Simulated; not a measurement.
# C₂H₆BFO: one molecule under many settings, part 2 of 2

Gaussian basis; the settings change from run to run.

## Step 7: SVWN5/aug-cc-pVTZ

Options: atoms shaken by 0.03 Å.

in.yaml reads:

```yaml
crystal:
  periodic: [false, false, false]
  atoms:
    - {symbol: B, position_ang: [-0.365904, 0.629113, 0.925390]}
    - {symbol: C, position_ang: [0.915334, 0.423415, -0.022221]}
    - {symbol: F, position_ang: [1.235495, 1.480879, -0.896125]}
    - {symbol: C, position_ang: [0.195516, -0.665641, -0.761030]}
    - {symbol: O, position_ang: [-1.192063, -0.259861, -0.317589]}
    - {symbol: H, position_ang: [-0.893090, 1.700128, 0.949020]}
    - {symbol: H, position_ang: [-0.472159, -0.073063, 1.949220]}
    - {symbol: H, position_ang: [1.802110, 0.052538, 0.459049]}
    - {symbol: H, position_ang: [0.156272, -0.605957, -1.875365]}
    - {symbol: H, position_ang: [0.366997, -1.697588, -0.436989]}
    - {symbol: H, position_ang: [-1.733736, -1.027519, 0.020352]}
basis:
  gaussian: {orbitals: aug-cc-pVTZ}
hamiltonian: {xc: {name: SVWN5}}
output: {forces: true}
```

Started as:

```
> dft run in.yaml --threads 4 --pin off --events-out ev --progress --plain --max-ram 10444MiB
```

What it wrote:

```text
Functional definition: SVWN5
  name "SVWN5"
  cite "Dirac, Proc. Camb. Phil. Soc. 26, 376 (1930) doi:10.1017/S0305004100016108"
  cite "Slater, Phys. Rev. 81, 385 (1951) doi:10.1103/PhysRev.81.385"
  cite "Vosko, Wilk & Nusair, Can. J. Phys. 58, 1200 (1980) doi:10.1139/p80-159"
  exchange = slater_x
  correlation = vwn5_c
1438 factors; their error is unknown
mean field evaluation 1: about -7543.1660 eV, gradient 6.9e1 eV
mean field evaluation 2: about -7511.4002 eV, gradient 1.3e2 eV
mean field evaluation 4: about -7554.0048 eV, gradient 1.3e1 eV
mean field evaluation 8: about -7554.3110 eV, gradient 3.0e-1 eV
mean field evaluation 16: about -7554.2661 eV, gradient 1.0e-2 eV
mean field -7554.26608846 eV, -277.6141582854 hartree, gradient 2.2e-5 eV, S^2 0.000000; 0 other end points of the search recorded, 0 dependent functions left out
the calculation of the forces begins
reference -7554.26614978 eV, -277.6141605388 hartree; 20, 20 occupied and 348, 348 virtual orbitals, 1438 factors
Total energy: -7554.26614978 eV, -277.6141605388 hartree
Atom 0 at    -0.365904     0.629113     0.925390 Å, force    -0.349290    -0.436457    -0.118543 eV/Å
Atom 1 at     0.915334     0.423415    -0.022221 Å, force    -0.578777    -0.065911    -0.483255 eV/Å
Atom 2 at     1.235495     1.480879    -0.896125 Å, force    -0.135331    -0.539073     0.547603 eV/Å
Atom 3 at     0.195516    -0.665641    -0.761030 Å, force    -1.278529     0.545049    -0.519954 eV/Å
Atom 4 at    -1.192063    -0.259861    -0.317589 Å, force    -0.046221    -0.844119     0.532732 eV/Å
Atom 5 at    -0.893090     1.700128     0.949020 Å, force    -0.037475     0.257369     0.117130 eV/Å
Atom 6 at    -0.472159    -0.073063     1.949220 Å, force     0.222873     0.316991    -0.603287 eV/Å
Atom 7 at     1.802110     0.052538     0.459049 Å, force     0.979238     0.019622     0.230271 eV/Å
Atom 8 at     0.156272    -0.605957    -1.875365 Å, force     0.366430     0.037304     0.462490 eV/Å
Atom 9 at     0.366997    -1.697588    -0.436989 Å, force     0.233438    -0.032395     0.178838 eV/Å
Atom 10 at    -1.733736    -1.027519     0.020352 Å, force     0.623645     0.741621    -0.344026 eV/Å
Dipole moment:    -0.207379    -0.897848    -0.124708 e Å
```

Wall time 3.4 s (4 threads of Arm Neoverse V1, shared host); peak memory 0.59 GiB.

Largest force 1.484 eV/Å, dipole 4.47 D.

## Step 8: r2SCAN/6-31++G**

This run has charge +1, multiplicity 2, atoms shaken by 0.15 Å, a grid of angular degree 47, high accuracy.

in.yaml reads:

```yaml
crystal:
  periodic: [false, false, false]
  atoms:
    - {symbol: B, position_ang: [-0.484127, 0.431024, 0.845406]}
    - {symbol: C, position_ang: [0.727956, 0.361383, -0.174764]}
    - {symbol: F, position_ang: [1.003790, 1.725065, -0.719908]}
    - {symbol: C, position_ang: [0.057431, -0.741470, -0.594183]}
    - {symbol: O, position_ang: [-1.373159, -0.317142, -0.227133]}
    - {symbol: H, position_ang: [-0.912061, 1.816747, 0.939993]}
    - {symbol: H, position_ang: [-0.577728, -0.292235, 1.893823]}
    - {symbol: H, position_ang: [1.752902, 0.110894, 0.239254]}
    - {symbol: H, position_ang: [0.319623, -0.771264, -1.863911]}
    - {symbol: H, position_ang: [0.433072, -1.488368, -0.365792]}
    - {symbol: H, position_ang: [-1.801282, -1.027462, 0.008237]}
basis:
  gaussian: {orbitals: "6-31++G**", final_grid: {core_spheres: 20, valence_spheres: 16, degree: 47}}
total_charge: 1
magnetization: {spin_polarized: true, initial_magnetization: 1}
hamiltonian: {xc: {name: r2SCAN}}
accuracy: high
```

The command is unchanged.

What it wrote:

```text
Functional definition: r2SCAN
  name "r2SCAN"
  cite "Furness, Kaplan, Ning, Perdew & Sun, J. Phys. Chem. Lett. 11, 8208 (2020) doi:10.1021/acs.jpclett.0c02405"
  cite "Furness, Kaplan, Ning, Perdew & Sun, J. Phys. Chem. Lett. 11, 9248 (2020) doi:10.1021/acs.jpclett.0c03077"
  parent r2scan
  parameter k0 = 0.174
  parameter k1 = 0.065
  parameter a1 = 4.9479
  exchange = r2scan_x(k0 = k0, k1 = k1, a1 = a1)
  correlation = r2scan_c
2862 factors; integrals over basis functions are off by at most 3.5e-9 eV
mean field evaluation 1: about -7575.1608 eV, gradient 6.3e1 eV
mean field evaluation 2: about -7548.7956 eV, gradient 1.0e2 eV
mean field evaluation 4: about -7591.0187 eV, gradient 2.4e1 eV
mean field evaluation 8: about -7593.2777 eV, gradient 5.4e-1 eV
mean field evaluation 16: about -7593.2828 eV, gradient 2.8e-3 eV
mean field evaluation 32: about -7593.2828 eV, gradient 4.8e-8 eV
mean field -7593.28280737 eV, -279.0479962590 hartree, gradient 4.8e-8 eV, S^2 0.759918; 1 other end points of the search recorded, 0 dependent functions left out
reference -7593.28281702 eV, -279.0479966136 hartree; 20, 19 occupied and 111, 112 virtual orbitals, 2862 factors
Total energy: -7593.28281702 eV, -279.0479966136 hartree
```

It took 9.5 s on 4 threads of Arm Neoverse V1, shared host; peak memory 0.55 GiB.

⟨S²⟩ 0.760.

## Step 9: HSE06/aug-cc-pVTZ

This run has high accuracy.

in.yaml reads:

```yaml
crystal:
  periodic: [false, false, false]
  atoms:
    - {symbol: B, position_ang: [-0.377457, 0.639294, 0.928328]}
    - {symbol: C, position_ang: [0.906920, 0.400834, -0.013871]}
    - {symbol: F, position_ang: [1.225847, 1.456866, -0.865484]}
    - {symbol: C, position_ang: [0.147033, -0.663920, -0.765408]}
    - {symbol: O, position_ang: [-1.199778, -0.284799, -0.308178]}
    - {symbol: H, position_ang: [-0.896899, 1.715591, 0.978039]}
    - {symbol: H, position_ang: [-0.438757, -0.062337, 1.906579]}
    - {symbol: H, position_ang: [1.839859, 0.052302, 0.431558]}
    - {symbol: H, position_ang: [0.185853, -0.594087, -1.852706]}
    - {symbol: H, position_ang: [0.374841, -1.676076, -0.429439]}
    - {symbol: H, position_ang: [-1.702161, -1.040468, 0.011183]}
basis:
  gaussian: {orbitals: aug-cc-pVTZ}
hamiltonian: {xc: {name: HSE06}}
accuracy: high
```

The command is unchanged.

What it wrote:

```text
Functional definition: HSE06
  name "HSE06"
  cite "Heyd, Scuseria & Ernzerhof, J. Chem. Phys. 118, 8207 (2003) doi:10.1063/1.1564060"
  cite "Krukau, Vydrov, Izmaylov & Scuseria, J. Chem. Phys. 125, 224106 (2006) doi:10.1063/1.2404663"
  cite "Heyd & Scuseria, J. Chem. Phys. 120, 7274 (2004) doi:10.1063/1.1668634"
  cite "Ernzerhof & Perdew, J. Chem. Phys. 109, 3313 (1998) doi:10.1063/1.476928"
  cite "Perdew, Burke & Ernzerhof, Phys. Rev. Lett. 77, 3865 (1996) doi:10.1103/PhysRevLett.77.3865"
  parent pbe
  parameter a = 0.25
  parameter omega = 0.11/bohr
  # The whole range is PBE's own exchange, as in plane waves. The composition of these papers is wPBEh.
  exchange = pbe_x - a*pbe_x_sr(omega) + a*exact_x_sr(omega)
  correlation = pbe_c
5580 factors; integrals over basis functions are off by at most 3.3e-9 eV
158 factors; integrals over basis functions are off by at most 2.1e-9 eV
mean field evaluation 1: about -7598.0912 eV, gradient 5.6e1 eV
mean field evaluation 2: about -7593.7080 eV, gradient 7.3e1 eV
mean field evaluation 4: about -7604.8928 eV, gradient 4.9e0 eV
mean field evaluation 8: about -7605.1612 eV, gradient 5.1e-1 eV
mean field evaluation 16: about -7605.1616 eV, gradient 1.2e-4 eV
mean field -7605.16160471 eV, -279.4845340095 hartree, gradient 1.5e-8 eV, S^2 0.000000; 0 other end points of the search recorded, 0 dependent functions left out
reference -7605.16161141 eV, -279.4845342556 hartree; 20, 20 occupied and 348, 348 virtual orbitals, 5580 factors
Total energy: -7605.16161141 eV, -279.4845342556 hartree
```

Wall time 47 s (4 threads of Arm Neoverse V1, shared host); peak memory 4.9 GiB.

## Step 10: B97/6-31G*

Options: charge -1, multiplicity 2.

Changes to in.yaml since step 9:

```diff
@@ -15,4 +15,5 @@
 basis:
-  gaussian: {orbitals: aug-cc-pVTZ}
-hamiltonian: {xc: {name: HSE06}}
-accuracy: high
+  gaussian: {orbitals: "6-31G*"}
+total_charge: -1
+magnetization: {spin_polarized: true, initial_magnetization: 1}
+hamiltonian: {xc: {name: B97}}
```

Same command.

What it wrote:

```text
Functional definition: B97
  name "B97"
  cite "Becke, J. Chem. Phys. 107, 8554 (1997) doi:10.1063/1.475007"
  parameter cx = 0.1943
  parameter cx0 = 0.8094
  parameter cx1 = 0.5073
  parameter cx2 = 0.7481
  parameter css0 = 0.1737
  parameter css1 = 2.3487
  parameter css2 = -2.4868
  parameter cos0 = 0.9454
  parameter cos1 = 0.7471
  parameter cos2 = -4.5961
  exchange = spin_sum(e_x_unif_s*poly(b97_u_x, cx0, cx1, cx2)) + cx*exact_x
  correlation = spin_sum(e_c_pw_same_spin*poly(b97_u_same, css0, css1, css2))
      + integral(e_c_pw_opposite_spin*poly(b97_u_opposite, cos0, cos1, cos2))
877 factors; integrals over basis functions are off by at most 7.5e-4 eV
mean field evaluation 1: about -7602.7259 eV, gradient 2.0e1 eV
mean field evaluation 2: about -7602.6388 eV, gradient 2.2e1 eV
mean field evaluation 4: about -7605.1079 eV, gradient 1.8e0 eV
mean field evaluation 8: about -7605.3910 eV, gradient 3.9e-1 eV
mean field evaluation 16: about -7605.3924 eV, gradient 1.0e-3 eV
mean field -7605.39239108 eV, -279.4930152520 hartree, gradient 4.2e-5 eV, S^2 0.751503; 0 other end points of the search recorded, 0 dependent functions left out
reference -7605.39241047 eV, -279.4930159648 hartree; 21, 20 occupied and 66, 67 virtual orbitals, 877 factors
Total energy: -7605.39241047 eV, -279.4930159648 hartree
```

Run time: 5.5 s. Hardware: 4 threads of Arm Neoverse V1, shared host; peak memory 0.31 GiB.

⟨S²⟩ 0.752.

## Step 11: All runs side by side

| level | charge | multiplicity | geometry | functions | energy (eV) | time |
| --- | --- | --- | --- | --- | --- | --- |
| r2SCANh/def2-TZVPP | 0 | 1 | relaxed | 239 | -7609.872 | 4.2 s |
| B2GP-PLYP/ANO-RCC-VTZP | -1 | 2 | shaken | 234 | -7608.712 | 47 s |
| RPA/def2-mTZVPP | 0 | 1 | shaken | 135 | -7594.448 | 1.5 s |
| r2SCAN/cc-pVDZ | 0 | 1 | relaxed | 100 | -7607.328 | 1.8 s |
| BHLYP/def2-SVP | 0 | 1 | relaxed | 100 | -7601.543 | 1.4 s |
| SVWN5/aug-cc-pVTZ | 0 | 1 | shaken | 368 | -7554.266 | 3.4 s |
| r2SCAN/6-31++G** | 1 | 2 | shaken | 131 | -7593.283 | 9.5 s |
| HSE06/aug-cc-pVTZ | 0 | 1 | relaxed | 368 | -7605.162 | 47 s |
| B97/6-31G* | -1 | 2 | relaxed | 87 | -7605.392 | 5.5 s |

## Step 12: Summary of results

What follows sums up all 2 parts.

```
                                         quantity                         value
                                             runs                             9
                                         quickest         BHLYP/def2-SVP, 1.4 s
                                          slowest  B2GP-PLYP/ANO-RCC-VTZP, 47 s
spread of total energies, same state and geometry                        8.3 eV
                  dipole, same state and geometry                4.40 to 4.58 D
```

What this shows: B2GP-PLYP/ANO-RCC-VTZP took 32 times as long as BHLYP/def2-SVP. The jobs differ in tasks and options as well as level. The totals spread over 8 eV; they can't be compared across methods or bases. At the PBE0-D4/def2-TZVP geometry and in the same state, the sound runs without point charges leave forces up to 0.61 eV/Å (BHLYP/def2-SVP), against 1.5 eV/Å where the atoms were moved.
